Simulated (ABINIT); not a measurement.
# MnCo (Pm-3m) in ABINIT: single point with PBEsol

Aim: the single point of MnCo with PBEsol.

All numbers are computed with ABINIT 10.8.3 (patched build); they aren't measurements. Logs are shortened: lines on timing, memory, paths and dates and some standing lists are left out, and cuts for length are marked. The log counts tension as positive stress, the text compression.

**1. The structure**

Symmetry: Pm-3m, No. 221, cubic system. Conventional cell: a = 2.854 Å, b = 2.854 Å, c = 2.854 Å, α = 90.00°, β = 90.00°, γ = 90.00°. Co (site symmetry m-3m) is surrounded by 8 Mn at 2.47 Å. Mn (site symmetry m-3m) is surrounded by 8 Co at 2.47 Å.

The cell comes from a database or a generator and needn't be the stable form of this composition.

**2. Single point, PBEsol, collinear spin, ferromagnetic start**

Contents of run.abi:

```
# Pseudopotentials
pp_dirpath "./"
pseudos "Co.upf, Mn.upf"

# Structure
acell 3*1.0
rprim
     5.3925224692     0.0000000000     0.0000000000
     0.0000000000     5.3925224692     0.0000000000
     0.0000000000     0.0000000000     5.3925224692
ntypat 2
znucl 27 25
natom 2
typat 1 2
xred
     0.5000000000     0.5000000000     0.5000000000
     0.0000000000     0.0000000000     0.0000000000

# Plane-wave basis
ecut 61.0

# k points
kptopt 1
ngkpt 7 7 7
nshiftk 1
shiftk 0.0 0.0 0.0

# Exchange and correlation
ixc -116133

# Bands and occupations
nband 22
occopt 3
tsmear 0.00183747

# Spin
nsppol 2
spinat
     0.0000000000     0.0000000000     2.0000000000
     0.0000000000     0.0000000000     4.0000000000

# SCF cycle
nstep 100
tolvrs 1.0e-10

# Output
iomode 3
prtwf 0
prtden 0
prteig 0
prtebands 0
enunit 2
```

Potentials or basis: PseudoDojo NC SR PBEsol v0.4 stringent.

The run is started by

```
mpirun --bind-to none -np 4 abinit run.abi > log 2>&1
```

run.abo:

```text
.Version 10.8.3 of ABINIT
 Symmetries : space group Pm -3 m (#221); Bravais cP (primitive cubic)
================================================================================
 Values of the parameters that define the memory need of the present run
     intxc =       0    ionmov =       0      iscf =       7    lmnmax =       6
     lnmax =       6     mgfft =      40  mpssoang =       3    mqgrid =    3001
     natom =       2  nloc_mem =       1    nspden =       2   nspinor =       1
    nsppol =       2      nsym =      48    n1xccc =    2501    ntypat =       2
    occopt =       3   xclevel =       2
       mpw =        3596          nfft =       64000          nkpt =          20
================================================================================
================================================================================

--------------------------------------------------------------------------------
------------- Echo of variables that govern the present computation ------------
--------------------------------------------------------------------------------
 -outvars: echo values of preprocessed input variables --------
            acell      1.0000000000E+00  1.0000000000E+00  1.0000000000E+00 Bohr
              amu      5.89332000E+01  5.49380500E+01
             ecut      6.10000000E+01 Hartree
           enunit           2
              ixc     -116133
         kptrlatt        7    0    0      0    7    0      0    0    7
          kptrlen      3.77476573E+01
            natom           2
            nband          22
            ngfft          40      40      40
             nkpt          20
           nspden           2
           nsppol           2
            nstep         100
             nsym          48
           ntypat           2
           occopt           3
           prtden           0
        prtebands           0
           prteig           0
            prtwf           0
            rprim      5.3925224692E+00  0.0000000000E+00  0.0000000000E+00
                       0.0000000000E+00  5.3925224692E+00  0.0000000000E+00
                       0.0000000000E+00  0.0000000000E+00  5.3925224692E+00
          spgroup         221
           spinat      0.0000000000E+00  0.0000000000E+00  2.0000000000E+00
                       0.0000000000E+00  0.0000000000E+00  4.0000000000E+00
           tolvrs      1.00000000E-10
           tsmear      1.83747000E-03 Hartree
            typat      1  2
           xangst      1.4267999990E+00  1.4267999990E+00  1.4267999990E+00
                       0.0000000000E+00  0.0000000000E+00  0.0000000000E+00
            xcart      2.6962612346E+00  2.6962612346E+00  2.6962612346E+00
                       0.0000000000E+00  0.0000000000E+00  0.0000000000E+00
             xred      5.0000000000E-01  5.0000000000E-01  5.0000000000E-01
                       0.0000000000E+00  0.0000000000E+00  0.0000000000E+00
            znucl       27.00000   25.00000

[... 139 lines left out ...]
 kpt#   1, nband= 22, wtk=  0.00292, kpt=  0.0000  0.0000  0.0000 (reduced coord)
  -3.04819   -2.49126   -1.70380   -1.70380   -1.70380   -1.34488   -1.34488   -1.34488
   0.13804    0.27797    0.27797    0.37327    0.37327    0.37327    0.41707    0.41707
   0.46359    0.46359    0.46359    0.80096    0.80096    0.80096
      occupation numbers for kpt#   1
   1.00000    1.00000    1.00000    1.00000    1.00000    1.00000    1.00000    1.00000
   1.00000    1.00000    1.00000    1.00000    1.00000    1.00000    1.00000    1.00000
   0.00191    0.00191    0.00191    0.00000    0.00000    0.00000
 prteigrs : prtvol=0 or 1, do not print more k-points.

 Eigenvalues (hartree) for nkpt=  20  k points, SPIN DOWN:
 kpt#   1, nband= 22, wtk=  0.00292, kpt=  0.0000  0.0000  0.0000 (reduced coord)
  -2.99921   -2.38021   -1.65370   -1.65370   -1.65370   -1.23624   -1.23624   -1.23624
   0.14984    0.33733    0.33733    0.42206    0.42206    0.42206    0.50745    0.50745
   0.54391    0.54391    0.54391    0.81533    0.81533    0.81533
      occupation numbers for kpt#   1
   1.00000    1.00000    1.00000    1.00000    1.00000    1.00000    1.00000    1.00000
   1.00000    1.00000    1.00000    1.00000    1.00000    1.00000    0.00000    0.00000
   0.00000    0.00000    0.00000    0.00000    0.00000    0.00000
 prteigrs : prtvol=0 or 1, do not print more k-points.

 Fermi (or HOMO) energy (eV) =  12.30190   Average Vxc (eV)= -13.95284
 Eigenvalues (   eV  ) for nkpt=  20  k points, SPIN UP:
 kpt#   1, nband= 22, wtk=  0.00292, kpt=  0.0000  0.0000  0.0000 (reduced coord)
 -82.94559  -67.79062  -46.36277  -46.36277  -46.36277  -36.59609  -36.59609  -36.59609
   3.75614    7.56392    7.56392   10.15729   10.15729   10.15729   11.34899   11.34899
  12.61496   12.61496   12.61496   21.79535   21.79535   21.79535
 prteigrs : prtvol=0 or 1, do not print more k-points.

 Eigenvalues (   eV  ) for nkpt=  20  k points, SPIN DOWN:
 kpt#   1, nband= 22, wtk=  0.00292, kpt=  0.0000  0.0000  0.0000 (reduced coord)
 -81.61267  -64.76884  -44.99937  -44.99937  -44.99937  -33.63978  -33.63978  -33.63978
   4.07726    9.17923    9.17923   11.48490   11.48490   11.48490   13.80829   13.80829
  14.80065   14.80065   14.80065   22.18625   22.18625   22.18625
 prteigrs : prtvol=0 or 1, do not print more k-points.

--- !EnergyTerms
iteration_state     : {dtset: 1, }
comment             : Components of total free energy in Hartree
kinetic             :  1.20569615116396E+02
hartree             :  6.46664542634329E+01
xc                  : -4.65512717842407E+01
Ewald energy        : -1.73143297949427E+02
psp_core            :  6.56480504688291E+00
local_psp           : -2.10415547162390E+02
non_local_psp       : -2.49893027518484E+01
internal            : -2.63298545221194E+02
'-kT*entropy'       : -7.25302640335161E-04
total_energy        : -2.63299270523834E+02
total_energy_eV     : -7.16473814850909E+03
band_energy         : -2.28481454440042E+01
...

 Cartesian components of stress tensor (hartree/bohr^3)
  sigma(1 1)=  3.38976132E-04  sigma(3 2)=  0.00000000E+00
  sigma(2 2)=  3.38976132E-04  sigma(3 1)=  0.00000000E+00
  sigma(3 3)=  3.38976132E-04  sigma(2 1)=  0.00000000E+00

-Cartesian components of stress tensor (GPa)         [Pressure= -9.9730E+00 GPa]
- sigma(1 1)=  9.97302212E+00  sigma(3 2)=  0.00000000E+00
- sigma(2 2)=  9.97302212E+00  sigma(3 1)=  0.00000000E+00
- sigma(3 3)=  9.97302212E+00  sigma(2 1)=  0.00000000E+00

== END DATASET(S) ==============================================================
================================================================================

 -outvars: echo values of variables after computation  --------
            acell      1.0000000000E+00  1.0000000000E+00  1.0000000000E+00 Bohr
           etotal     -2.6329927052E+02
            fcart     -0.0000000000E+00 -0.0000000000E+00 -0.0000000000E+00
                      -0.0000000000E+00 -0.0000000000E+00 -0.0000000000E+00
            rprim      5.3925224692E+00  0.0000000000E+00  0.0000000000E+00
                       0.0000000000E+00  5.3925224692E+00  0.0000000000E+00
                       0.0000000000E+00  0.0000000000E+00  5.3925224692E+00
           strten      3.3897613204E-04  3.3897613204E-04  3.3897613204E-04
                       0.0000000000E+00  0.0000000000E+00  0.0000000000E+00
           xangst      1.4267999990E+00  1.4267999990E+00  1.4267999990E+00
                       0.0000000000E+00  0.0000000000E+00  0.0000000000E+00
             xred      5.0000000000E-01  5.0000000000E-01  5.0000000000E-01
                       0.0000000000E+00  0.0000000000E+00  0.0000000000E+00
 Calculation completed.
```

It took 32 s on 4 MPI ranks of Arm Neoverse V2, shared host; peak memory 0.4 GiB.

What came out:

- Free energy: -7164.7381 eV
- Pressure: -10.0 GPa
- Band gap on the k mesh: none (metal or under the smearing width)
- Net moment: 3.99 μB per cell
- Site moments: Co +1.24; Mn +2.67 μB
- Valence electrons inside the program's atomic spheres: Co 15.24; Mn 12.91
